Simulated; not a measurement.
# SiO₂ with one O vacancy: a line through an energy map

One line of a two-coordinate grid on SiO₂ with one O vacancy (17 atoms in the cell, cell charge +2): shift of O16 across the path, along a normal is varied, at path of O16 from its site (0) to the vacancy (1), 2.633 Å = 1.125.

Program: an electronic-structure code. Level of theory: DFT PBE, scalar-relativistic, plane waves, PAW. These are calculated values, not measurements.

39 further runs of the same task are left out: 39 set aside as unsound or not needed.

### Step 1. The starting structure

Symmetry: P3_121, No. 152, trigonal system. The conventional cell has a = 5.021 Å, b = 5.021 Å, c = 5.509 Å, α = 90.00°, β = 90.00°, γ = 120.00°. Around Si (site symmetry 2) lie 4 O at 1.63 Å. O (site symmetry 1) has 2 Si at 1.63 Å as nearest neighbours.

Coordinates:

```
CELL_PARAMETERS angstrom
5.02065 0.00000 0.00000
-2.51033 4.34801 0.00000
0.00000 0.00000 5.50927
ATOMIC_POSITIONS crystal
Si 0.47650 0.00000 0.33333
Si 0.00000 0.47650 0.66667
Si 0.52350 0.52350 0.00000
O 0.41445 0.25588 0.20557
O 0.74412 0.15857 0.53891
O 0.84143 0.58555 0.87224
O 0.25588 0.41445 0.79443
O 0.15857 0.74412 0.46109
O 0.58555 0.84143 0.12776
```

This cell was relaxed beforehand with the same method: volume 13.36 Å³/atom, gap on the mesh 5.68 eV.

### Step 2. Plan of the line

Atoms count from 1 in the order of the input.

An atom moved over a plane that holds its own site and a neighbouring vacancy.

First coordinate, path of O16 from its site (0) to the vacancy (1), 2.633 Å: 11 values from −0.125 to 1.125. Second coordinate, shift of O16 across the path, along a normal: 9 values from −0.500 Å.

Nothing else is relaxed (all other atoms held at the sites of the perfect crystal). Points are written as (first, second).

### Step 3. The run at (1.125, −0.500 Å)

input.yaml

```yaml
crystal:
  lattice:
    - [-2.5103274377, 4.3480146658, 0.0]
    - [0.0, 0.0, 5.5092660079]
    - [7.5309823132, 4.3480146658, 0.0]
  atoms:
    - { symbol: Si, position: [0.7617495765, 0.3333333333, 0.2382504235] }
    - { symbol: Si, position: [0.2617495765, 0.3333333333, 0.7382504235] }
    - { symbol: Si, position: [0.976500847, 0.6666666667, 0.5] }
    - { symbol: Si, position: [0.476500847, 0.6666666667, 0.0] }
    - { symbol: Si, position: [0.2617495765, 0.0, 0.2617495765] }
    - { symbol: Si, position: [0.7617495765, 0.0, 0.7617495765] }
    - { symbol: O, position: [0.0486521033, 0.2055717715, 0.2072260374] }
    - { symbol: O, position: [0.5486521033, 0.2055717715, 0.7072260374] }
    - { symbol: O, position: [0.7865130045, 0.5389051049, 0.3720609296] }
    - { symbol: O, position: [0.2865130045, 0.5389051049, 0.8720609296] }
    - { symbol: O, position: [0.6648348922, 0.8722384382, 0.9207130329] }
    - { symbol: O, position: [0.2865130045, 0.7944282285, 0.1279390704] }
    - { symbol: O, position: [0.7865130045, 0.7944282285, 0.6279390704] }
    - { symbol: O, position: [0.6648348922, 0.4610948951, 0.0792869671] }
    - { symbol: O, position: [0.1648348922, 0.4610948951, 0.5792869671] }
    - { symbol: O, position: [0.0489923466, -0.1075908815, 0.4106136804] }
    - { symbol: O, position: [0.0486521033, 0.1277615618, 0.7927739626] }
total_charge: 2
basis:
  ecutwfc: 420
kpoints:
  mp_grid: { grid: [4, 4, 2] }
hamiltonian:
  xc: pbe
  pseudopotentials: { kind: paw, paw: { folder: soft_1 } }
scf:
  occupations: { method: gaussian, width: 0.05 }
output:
  forces: true
  stress: true
  eigenvalues: true
  write_density: true
  write_potential: true
  elf: true
  volumetric_format: npy
```

The run is started by

```bash
$ dft run input.yaml --threads 4 --pin off --max-ram 8192MiB --backend cpu --events-out ev --progress --plain --runs-dir out
```

What it wrote (excerpt; [...] marks lines left out):

```text
Warning: RAYON_NUM_THREADS=4 ignored (pool sized by the plan → 4); use --threads N
[...]
Pseudopotentials: kind: paw
Pseudopotential: Si, paw, valence charge 4, recommended cutoff 420 eV (normal), <dir>
Pseudopotential: O, paw, valence charge 6, recommended cutoff 420 eV (normal), <dir>
Functional definition: PBE
[...]
Crystal: 17 atoms, lattice volume = 240.533 Å³
Basis set: ecut = 420 eV, 4715 PW (Γ), exchange–correlation on 72×80×120 points (8 copies of the dense FFT grid, shifted against one another)
Bands: 61, of which v1, the nominal top of the filled ones, is band 44 counted from 1 (43 counted from 0)
Symmetry: 1 space group operations
Space group: P1 (ITA 1), of the structure as read, at distance tolerance 6.2e-5 Å
k-points: 20 of 32 (time reversal used)
[...]
SCF iter   1: F=—  HF=-10097.471057 eV  |F-HF|=—  |Δ(HF+E_count)|=         —  Δρ=1.71e-1  dr2=7.30e1  ethr=3.10e-3  ⟨swp⟩=6.0  Hψ=5547  notcnv=0  defer=131
[...]
SCF iter  17: F=-10076.817651 eV  HF=-10076.817651 eV  |F-HF|=5.48e-8  |Δ(HF+E_count)|=   1.25e-8  Δρ=4.54e-6  dr2=6.47e-8  ethr=1.14e-10  ⟨swp⟩=22.3  Hψ=12122  notcnv=0
[...]
SCF converged after 17 iterations
Free energy (F): -10076.817651 eV
[...]
E sigma→0 (E₀):  -10076.811210 eV
Entropy (-TS):   -0.012882 eV (-0.758 meV/atom)
Fermi energy:    1.718615 eV
[...]
--- Forces (eV/Å), atoms counted from 1 ---
  atom   1  Si    -0.97660954     1.04326151     2.26396299
  atom   2  Si     0.15998171    -0.01307920     0.10116271
  atom   3  Si     3.92468431     0.53291966    -4.11718918
  atom   4  Si    -1.44894336    -0.70590717     0.05565217
  atom   5  Si     2.49337141    -2.70184388    -1.53592204
  atom   6  Si    -0.05790641     0.08439581    -0.07938881
  atom   7  O     -0.41119002    -0.07331200     0.25899003
  atom   8  O     -0.14118164    -0.01487442    -0.05400625
[...]
--- Stress (GPa, compression-positive) ---
        2.914716       0.856173      -1.439887
        0.856172       1.408987      -1.047575
       -1.439884      -1.047607       5.399340
  P = ⅓ Tr σ = 3.2410 GPa (32.410 kbar)
--- Band table (eV; the first three rows and the last of 20) ---
[...]
```

It took 5.7 s on 4 threads of Intel Xeon 6975P-C (Granite Rapids), shared host; peak memory 0.77 GiB.

Density in a lattice plane of the grid's cell (edges 5.51 and 8.70 Å, at 0.262 of the third edge), which holds Si and O.

Ten even steps from ' ' (0.01 e/Å³) to '@' (6.28 e/Å³):
```
                ..::..          
              ::%%%%--          
            ..--%%@@==          
              ..::::..          
                                
                                
            ......              
            ::==--..            
            ..----..            
                                
                                
                                
                                
                                
                                
                        ::::::..
                      ::%%@@++..
                      ::##@@==..
                        ..::..  
                                
```
Columns run along the first of these edges and rows up along the second, over one cell in 16 and 20 even steps from the bottom left corner. Atoms in the plane (fractional): Si at (0.33, 0.74), Si at (0.00, 0.26), O at (0.54, 0.87), O at (0.79, 0.13).

ELF in the same plane.

Ten even steps from '0' (0.00) to '9' (0.84):
```
0000015899851000
0111027977984000
1333138977995000
2344215999973000
1233132354310000
0112112431000000
0011148997410000
0000269999730000
0000279999720000
2000168997411233
4200014542112455
6420000000013567
6443100000002477
4345310000001233
5356431000245642
2255431001699997
4223320002898699
4101100002698798
2000000001379997
0000001454213442
```
Columns run along the first of these edges and rows up along the second, over one cell in 16 and 20 even steps from the bottom left corner. Atoms in the plane (fractional): Si at (0.33, 0.74), Si at (0.00, 0.26), O at (0.54, 0.87), O at (0.79, 0.13).

Both are smooth fields of the valence electrons: close to the nuclei they are not physical.

Outside the cores ELF peaks at 0.95 on the Si–Si line, 1.1 Å from Si; 0.87 beside O, off the lines to its neighbours, 0.6 Å from O; 0.86 on the O–Si line, 0.8 Å from O.

### Step 4. Grid point (1.125, −0.375 Å)

input.yaml: that of step 3 with these lines changed.

```diff
@@ -21,3 +21,3 @@
     - { symbol: O, position: [0.1648348922, 0.4610948951, 0.5792869671] }
-    - { symbol: O, position: [0.0489923466, -0.1075908815, 0.4106136804] }
+    - { symbol: O, position: [0.0659586951, -0.1206186492, 0.4171366145] }
     - { symbol: O, position: [0.0486521033, 0.1277615618, 0.7927739626] }
```

The run is started by

```bash
$ dft run input.yaml --threads 4 --pin off --max-ram 8192MiB --backend cpu --events-out ev --progress --plain --runs-dir out
```

What it wrote (excerpt; [...] marks lines left out):

```text
[...]
SCF converged after 17 iterations
Free energy (F): -10076.502709 eV
[...]
E sigma→0 (E₀):  -10076.496087 eV
Entropy (-TS):   -0.013244 eV (-0.779 meV/atom)
Fermi energy:    1.714835 eV
[...]
--- Forces (eV/Å), atoms counted from 1 ---
  atom   1  Si    -0.80813025     0.89335846     2.35766158
  atom   2  Si     0.09739595    -0.07691171     0.12731791
  atom   3  Si     6.09262016     0.30728431    -7.11027106
  atom   4  Si    -1.44515846    -0.71051795     0.05196628
  atom   5  Si     2.58434000    -2.33885857    -1.76784028
  atom   6  Si    -0.06705216     0.06841892    -0.09513497
  atom   7  O     -0.16964201     0.10349834    -0.10032393
  atom   8  O     -0.13863130     0.00624000    -0.05655658
[...]
--- Stress (GPa, compression-positive) ---
        3.817027       0.179378      -2.685836
        0.179375       1.762052      -0.758691
       -2.685833      -0.758727       7.284846
  P = ⅓ Tr σ = 4.2880 GPa (42.880 kbar)
--- Band table (eV; the first three rows and the last of 20) ---
[...]
```

Run time: 5.9 s. Hardware: 4 threads of Intel Xeon 6975P-C (Granite Rapids), shared host; peak memory 0.76 GiB.

Density in a lattice plane of the grid's cell (edges 5.51 and 8.70 Å, at 0.262 of the third edge), which holds Si and O.

Ten even steps from '0' (0.01 e/Å³) to '9' (6.27 e/Å³):
```
0000000012100000
0000000288300000
0000001389400000
0000000122100000
0000000000000000
0000000000000000
0000001110000000
0000002431000000
0000001331000000
0000000000000000
0000000000000000
0000000000000000
0000000000000000
0000000000000000
0000000000000000
0000000000002221
0000000000028951
0000000000027941
0000000000001210
0000000000000000
```
Columns run along the first of these edges and rows up along the second, over one cell in 16 and 20 even steps from the bottom left corner. Atoms in the plane (fractional): Si at (0.33, 0.74), Si at (0.00, 0.26), O at (0.54, 0.87), O at (0.79, 0.13).

ELF in the same plane.

Ten even steps from '0' (0.00) to '9' (0.83):
```
0000015899851000
0111027977984000
1333138977995000
2344215999973000
1233132354310000
0112112431000000
0011148997410000
0000279999730000
0000279999620011
2000168997311344
4200014542013566
6310000000014677
6433100000002577
4345310000001233
5356431000145642
2255431001699997
4223320002898699
4101100002798798
2000000001379997
0000001454213442
```
Columns run along the first of these edges and rows up along the second, over one cell in 16 and 20 even steps from the bottom left corner. Atoms in the plane (fractional): Si at (0.33, 0.74), Si at (0.00, 0.26), O at (0.54, 0.87), O at (0.79, 0.13).

Both are smooth fields of the valence electrons: close to the nuclei they are not physical.

Outside the cores ELF peaks at 0.95 on the Si–Si line, 1.1 Å from Si; 0.87 beside O, off the lines to its neighbours, 0.6 Å from O; 0.86 on the O–Si line, 0.6 Å from O.

### Step 5. Point (1.125, −0.250 Å)

input.yaml: that of step 4 with these lines changed.

```diff
@@ -21,3 +21,3 @@
     - { symbol: O, position: [0.1648348922, 0.4610948951, 0.5792869671] }
-    - { symbol: O, position: [0.0659586951, -0.1206186492, 0.4171366145] }
+    - { symbol: O, position: [0.0829250437, -0.1336464169, 0.4236595486] }
     - { symbol: O, position: [0.0486521033, 0.1277615618, 0.7927739626] }
```

The run is started by

```bash
$ dft run input.yaml --threads 4 --pin off --max-ram 8192MiB --backend cpu --events-out ev --progress --plain --runs-dir out
```

What it wrote (excerpt; [...] marks lines left out):

```text
[...]
SCF converged after 16 iterations
Free energy (F): -10075.910173 eV
[...]
E sigma→0 (E₀):  -10075.903261 eV
Entropy (-TS):   -0.013824 eV (-0.813 meV/atom)
Fermi energy:    1.712482 eV
[...]
--- Forces (eV/Å), atoms counted from 1 ---
  atom   1  Si    -0.64537912     0.73963593     2.43449599
  atom   2  Si     0.03609286    -0.12911492     0.14969826
  atom   3  Si     8.89090235    -0.58954155   -10.53630920
  atom   4  Si    -1.44404844    -0.70640031     0.04519795
  atom   5  Si     2.63065783    -1.94149415    -1.96894988
  atom   6  Si    -0.07662090     0.04467238    -0.12031813
  atom   7  O      0.01786897     0.26018907    -0.40235974
  atom   8  O     -0.13398247     0.02534967    -0.05574712
[...]
--- Stress (GPa, compression-positive) ---
        5.117414      -0.864861      -4.242184
       -0.864857       2.162675      -0.039174
       -4.242196      -0.039202       9.256872
  P = ⅓ Tr σ = 5.5123 GPa (55.123 kbar)
--- Band table (eV; the first three rows and the last of 20) ---
[...]
```

Run time: 5.7 s. Hardware: 4 threads of Intel Xeon 6975P-C (Granite Rapids), shared host; peak memory 0.76 GiB.

### Step 6. Changed: mixing.algorithm msr1, mixing.beta 0.5, eigensolver.kind davidson, ecutwfc left out

input.yaml: that of step 5 with these lines changed.

```diff
@@ -24,4 +24,2 @@
 total_charge: 2
-basis:
-  ecutwfc: 420
 kpoints:
@@ -33,9 +31,7 @@
   occupations: { method: gaussian, width: 0.05 }
+  mixing: { algorithm: msr1, beta: 0.5 }
+  eigensolver: { kind: davidson }
 output:
   forces: true
+  eigenvalues: true
   stress: true
-  eigenvalues: true
-  write_density: true
-  write_potential: true
-  elf: true
-  volumetric_format: npy
```

The run is started by

```bash
$ dft run input.yaml --threads 4 --pin off --max-ram 8192MiB --backend cpu --events-out ev --progress --plain --runs-dir out
```

What it wrote (excerpt; [...] marks lines left out):

```text
Warning: RAYON_NUM_THREADS=4 ignored (pool sized by the plan → 4); use --threads N
[...]
[... 4 set-up lines as earlier in the session ...]
[...]
Crystal: 17 atoms, lattice volume = 240.533 Å³
Basis set: ecut = 420 eV, 4715 PW (Γ), exchange–correlation on 72×80×120 points (8 copies of the dense FFT grid, shifted against one another)
Bands: 61, of which v1, the nominal top of the filled ones, is band 44 counted from 1 (43 counted from 0)
[... 2 set-up lines as earlier in the session ...]
k-points: 20 of 32 (time reversal used)
[...]
SCF iter   1: F=—  HF=-10097.123527 eV  |F-HF|=—  |Δ(HF+E_count)|=         —  Δρ=1.73e-1  dr2=7.53e1  ethr=1.00e-1  ⟨swp⟩=5.3  Hψ=4278  notcnv=0
[...]
SCF converged after 18 iterations
Free energy (F): -10075.910173 eV
[...]
E sigma→0 (E₀):  -10075.903261 eV
Entropy (-TS):   -0.013824 eV (-0.813 meV/atom)
Fermi energy:    1.712486 eV
[...]
--- Forces (eV/Å), atoms counted from 1 ---
  atom   1  Si    -0.64538418     0.73964012     2.43451923
  atom   2  Si     0.03626285    -0.12904924     0.14986108
  atom   3  Si     8.89078285    -0.58956775   -10.53622518
  atom   4  Si    -1.44406227    -0.70657354     0.04508281
  atom   5  Si     2.63062830    -1.94153012    -1.96895916
  atom   6  Si    -0.07661748     0.04473607    -0.12030954
  atom   7  O      0.01787779     0.26021258    -0.40238553
  atom   8  O     -0.13402014     0.02535397    -0.05574687
[...]
--- Stress (GPa, compression-positive) ---
        5.117614      -0.865263      -4.242476
       -0.865260       2.162760      -0.039598
       -4.242487      -0.039626       9.256985
  P = ⅓ Tr σ = 5.5125 GPa (55.125 kbar)
--- Band table (eV; the first three rows and the last of 20) ---
[...]
```

Run time: 6.1 s. Hardware: 4 threads of Intel Xeon 6975P-C (Granite Rapids), shared host; peak memory 0.75 GiB.

```csv
run,ending,energy change,pressure (GPa),gap (eV),force (eV/Å),cycles,time
step 5,converged,0,5.5,0.00,18.27,16,5.7 s
variant,converged,0.0 meV/atom,5.5,0.00,18.27,18,6.1 s
```

With the changed mixing and solver the energy agrees within 0.5 meV/atom.

### Step 7. The run at (1.125, −0.125 Å)

input.yaml: that of step 5 with these lines changed.

```diff
@@ -21,3 +21,3 @@
     - { symbol: O, position: [0.1648348922, 0.4610948951, 0.5792869671] }
-    - { symbol: O, position: [0.0829250437, -0.1336464169, 0.4236595486] }
+    - { symbol: O, position: [0.0998913923, -0.1466741846, 0.4301824826] }
     - { symbol: O, position: [0.0486521033, 0.1277615618, 0.7927739626] }
```

The run is started by

```bash
$ dft run input.yaml --threads 4 --pin off --max-ram 8192MiB --backend cpu --events-out ev --progress --plain --runs-dir out
```

What it wrote (excerpt; [...] marks lines left out):

```text
Warning: RAYON_NUM_THREADS=4 ignored (pool sized by the plan → 4); use --threads N
[...]
[... 4 set-up lines as earlier in the session ...]
[...]
Crystal: 17 atoms, lattice volume = 240.533 Å³
Basis set: ecut = 420 eV, 4715 PW (Γ), exchange–correlation on 72×80×120 points (8 copies of the dense FFT grid, shifted against one another)
Bands: 61, of which v1, the nominal top of the filled ones, is band 44 counted from 1 (43 counted from 0)
[... 2 set-up lines as earlier in the session ...]
k-points: 20 of 32 (time reversal used)
[...]
SCF iter   1: F=—  HF=-10096.841771 eV  |F-HF|=—  |Δ(HF+E_count)|=         —  Δρ=1.74e-1  dr2=7.62e1  ethr=3.10e-3  ⟨swp⟩=6.0  Hψ=5591  notcnv=0  defer=136
[...]
SCF converged after 16 iterations
Free energy (F): -10075.095235 eV
[...]
E sigma→0 (E₀):  -10075.087983 eV
Entropy (-TS):   -0.014503 eV (-0.853 meV/atom)
Fermi energy:    1.711828 eV
[...]
--- Forces (eV/Å), atoms counted from 1 ---
  atom   1  Si    -0.49537691     0.58518201     2.49382751
  atom   2  Si    -0.02019450    -0.16330931     0.16719492
  atom   3  Si    12.10839995    -2.32404965   -13.99312019
  atom   4  Si    -1.44585490    -0.69603066     0.03801402
  atom   5  Si     2.60435655    -1.51679249    -2.13289681
  atom   6  Si    -0.08500448     0.01188788    -0.15354097
  atom   7  O      0.16336896     0.39385553    -0.65249216
  atom   8  O     -0.12749753     0.04226314    -0.05268849
[...]
--- Stress (GPa, compression-positive) ---
        6.703072      -2.353162      -5.886948
       -2.353155       2.760283       1.127074
       -5.886968       1.127051      10.998873
  P = ⅓ Tr σ = 6.8207 GPa (68.207 kbar)
--- Band table (eV; the first three rows and the last of 20) ---
[...]
```

It took 5.6 s on 4 threads of Intel Xeon 6975P-C (Granite Rapids), shared host; peak memory 0.74 GiB.

### Step 8. A run with other settings

input.yaml: that of step 7 with these lines changed.

```diff
@@ -23,3 +23,3 @@
     - { symbol: O, position: [0.0486521033, 0.1277615618, 0.7927739626] }
-total_charge: 2
+total_charge: 3
 basis:
@@ -35,7 +35,3 @@
   forces: true
+  eigenvalues: true
   stress: true
-  eigenvalues: true
-  write_density: true
-  write_potential: true
-  elf: true
-  volumetric_format: npy
```

The run is started by

```bash
$ dft run input.yaml --threads 4 --pin off --max-ram 8192MiB --backend cpu --events-out ev --progress --plain --runs-dir out
```

What it wrote (excerpt; [...] marks lines left out):

```text
Warning: RAYON_NUM_THREADS=4 ignored (pool sized by the plan → 4); use --threads N
[...]
[... 4 set-up lines as earlier in the session ...]
[...]
Crystal: 17 atoms, lattice volume = 240.533 Å³
Basis set: ecut = 420 eV, 4715 PW (Γ), exchange–correlation on 72×80×120 points (8 copies of the dense FFT grid, shifted against one another)
Bands: 61, of which v1, the nominal top of the filled ones, is band 44 counted from 1 (43 counted from 0)
[... 2 set-up lines as earlier in the session ...]
k-points: 20 of 32 (time reversal used)
[...]
SCF iter   1: F=—  HF=-10102.456242 eV  |F-HF|=—  |Δ(HF+E_count)|=         —  Δρ=1.88e-1  dr2=8.47e1  ethr=3.10e-3  ⟨swp⟩=6.0  Hψ=5695  notcnv=0  defer=142
[...]
SCF converged after 17 iterations
Free energy (F): -10076.637130 eV
[...]
E sigma→0 (E₀):  -10076.627367 eV
Entropy (-TS):   -0.019527 eV (-1.149 meV/atom)
Fermi energy:    1.384672 eV
[...]
--- Forces (eV/Å), atoms counted from 1 ---
  atom   1  Si    -1.02608859     1.15951079     3.05908070
  atom   2  Si    -0.02321469    -0.08420941     0.25346728
  atom   3  Si    11.78489364    -2.49533565   -14.06973655
  atom   4  Si    -1.15144159    -0.47389015    -0.00237286
  atom   5  Si     3.00906053    -2.52604182    -2.63974554
  atom   6  Si     0.09399327     0.00984042    -0.19136650
  atom   7  O      0.07698795     0.56082817    -0.71130672
  atom   8  O     -0.16677576     0.06598886    -0.07305542
[...]
--- Stress (GPa, compression-positive) ---
        8.218066      -2.622402      -5.987581
       -2.622395       4.222212       1.319030
       -5.987599       1.319007      12.299448
  P = ⅓ Tr σ = 8.2466 GPa (82.466 kbar)
--- Band table (eV; the first three rows and the last of 20) ---
[...]
```

Run time: 4.9 s. Hardware: 4 threads of Intel Xeon 6975P-C (Granite Rapids), shared host; peak memory 0.74 GiB.

### Step 9. Checking the result

This run ends as converged. Convergence says nothing about whether the input makes sense.

In the input, total_charge is 3. With this charge the calculation describes a differently charged system.

To undo it: set total_charge to 2.

```csv
run,ending,energy change,pressure (GPa),gap (eV),force (eV/Å),cycles,time
step 7,converged,-,6.8,0.00,23.91,16,5.6 s
altered,converged,not comparable,8.2,0.00,23.91,17,4.9 s
```

After a change of charge the difference of the totals has no physical meaning; the pressure goes from 6.8 to 8.2 GPa. A charged periodic cell is neutralised by a uniform background, so its energy and pressure also depend on the cell's size.

[end of part 1 of 2]
